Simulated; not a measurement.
**Hf3Al2N5: what a guessed cell relaxes into**

Aim: relax a trial structure of Hf3Al2N5 and see where it ends.

Program: an electronic-structure code. Level of theory: DFT PBE, scalar-relativistic, plane waves, PAW. These are calculated values, not measurements.

### Step 1. Starting point

The structure is tetragonal, space group I4/mmm (No. 139). Conventional cell: a = 3.421 Å, b = 3.421 Å, c = 24.192 Å, α = 90.00°, β = 90.00°, γ = 90.00°. Around Hf (site symmetry 4/mmm) lie 6 N at 2.42 Å. Around Hf (site symmetry 4mm) lie 6 N at 2.42 Å. Around Al (site symmetry 4mm) lie 6 N at 2.42 Å. N (site symmetry 4/mmm) has 4 Hf at 2.42 Å and 2 Al at 2.42 Å as nearest neighbours. N (site symmetry 4mm) has 4 Al at 2.42 Å and 2 Hf at 2.42 Å as nearest neighbours. N (site symmetry 4mm) is surrounded by 5 Hf at 2.42 Å and 1 Al at 2.42 Å.

As a file:

```
Hf Al N
1.0
    -1.71061    1.71061   12.09587
     1.71061   -1.71061   12.09587
     1.71061    1.71061  -12.09587
Hf Al N
3 2 5
Direct
  0.50000 0.50000 0.00000
  0.70000 0.70000 0.00000
  0.30000 0.30000 0.00000
  0.90000 0.90000 0.00000
  0.10000 0.10000 0.00000
  0.00000 0.00000 0.00000
  0.60000 0.60000 0.00000
  0.20000 0.20000 0.00000
  0.80000 0.80000 0.00000
  0.40000 0.40000 0.00000
```

The start is an ordering of an alloy on its end members' structure types: elements ordered on the sites of the HfN type, Hf/Al on Hf (I4/mmm, No. 139).

### Step 2. A first look at the guess

input.yaml

```yaml
crystal:
  lattice:
    - [-1.71061388, 1.71061388, 12.09586678]
    - [1.71061388, -1.71061388, 12.09586678]
    - [1.71061388, 1.71061388, -12.09586678]
  atoms:
    - { symbol: Hf, position: [0.5, 0.5, 0.0] }
    - { symbol: Hf, position: [0.7, 0.7, 0.0] }
    - { symbol: Hf, position: [0.3, 0.3, 0.0] }
    - { symbol: Al, position: [0.9, 0.9, 0.0] }
    - { symbol: Al, position: [0.1, 0.1, 0.0] }
    - { symbol: "N", position: [0.0, 0.0, 0.0] }
    - { symbol: "N", position: [0.6, 0.6, 0.0] }
    - { symbol: "N", position: [0.2, 0.2, 0.0] }
    - { symbol: "N", position: [0.8, 0.8, 0.0] }
    - { symbol: "N", position: [0.4, 0.4, 0.0] }
basis:
  ecutwfc: 420
kpoints:
  mp_grid: { grid: [8, 8, 8] }
hamiltonian:
  xc: pbe
scf:
  occupations: { method: gaussian, width: 0.1 }
  lower_state_search: "off"
output:
  forces: true
  stress: true
  eigenvalues: true
```

Command:

```sh
$ dft run input.yaml --threads 4 --pin off --max-ram 8192MiB --backend cpu --events-out ev --progress --plain --runs-dir out
```

What it wrote, shortened:

```text
Warning: RAYON_NUM_THREADS=4 ignored (pool sized by the plan → 4); use --threads N
[...]
Pseudopotentials: kind: paw
Pseudopotential: Hf, paw, valence charge 26, recommended cutoff 420 eV (normal), Hf.paw
Pseudopotential: Al, paw, valence charge 3, recommended cutoff 420 eV (normal), Al.paw
Pseudopotential: N, paw, valence charge 5, recommended cutoff 420 eV (normal), N.paw
Functional definition: PBE
[...]
Crystal: 10 atoms, lattice volume = 141.580 Å³
Basis set: ecut = 420 eV, 2777 PW (Γ), FFT grids on a1+a3, a2+a3, a3, exchange–correlation on 48×48×180 points (8 copies of the dense FFT grid, shifted against one another)
Bands: 66, of which v1, the nominal top of the filled ones, is band 55 counted from 1 (54 counted from 0)
[...]
Entropy (-TS):   -0.019778 eV (-1.978 meV/atom)
Fermi energy:    14.423413 eV
[...]
--- Forces (eV/Å), atoms counted from 1 ---
  atom   1  Hf    -0.00000000    -0.00000000    -0.00000000
  atom   2  Hf     0.00000000     0.00000000    -0.00174744
  atom   3  Hf    -0.00000000    -0.00000000     0.00174744
  atom   4  Al     0.00000000     0.00000000    -0.12455744
  atom   5  Al    -0.00000000     0.00000000     0.12455744
  atom   6  N     -0.00000000     0.00000000    -0.00000000
  atom   7  N      0.00000000    -0.00000000    -0.14591789
  atom   8  N     -0.00000000     0.00000000    -0.34195305
[...]
--- Stress (GPa, compression-positive) ---
      -34.675296       0.000000      -0.000000
        0.000000     -34.675296      -0.000000
       -0.000000      -0.000000     -31.080091
  P = ⅓ Tr σ = -33.4769 GPa (-334.769 kbar)
--- Band table (eV; the first three rows and the last of 59) ---
[...]
```

Run time: 17 s. Hardware: 4 threads of Intel Xeon at 2.50GHz (Skylake/Cascade Lake), shared host; peak memory 0.8 GiB.

From the probe: pressure -33.5 GPa, largest force 0.34 eV/Å, gap on this mesh none (metal). A guess like this is first relaxed loosely on the coarse mesh.

[end of part 1 of 4]
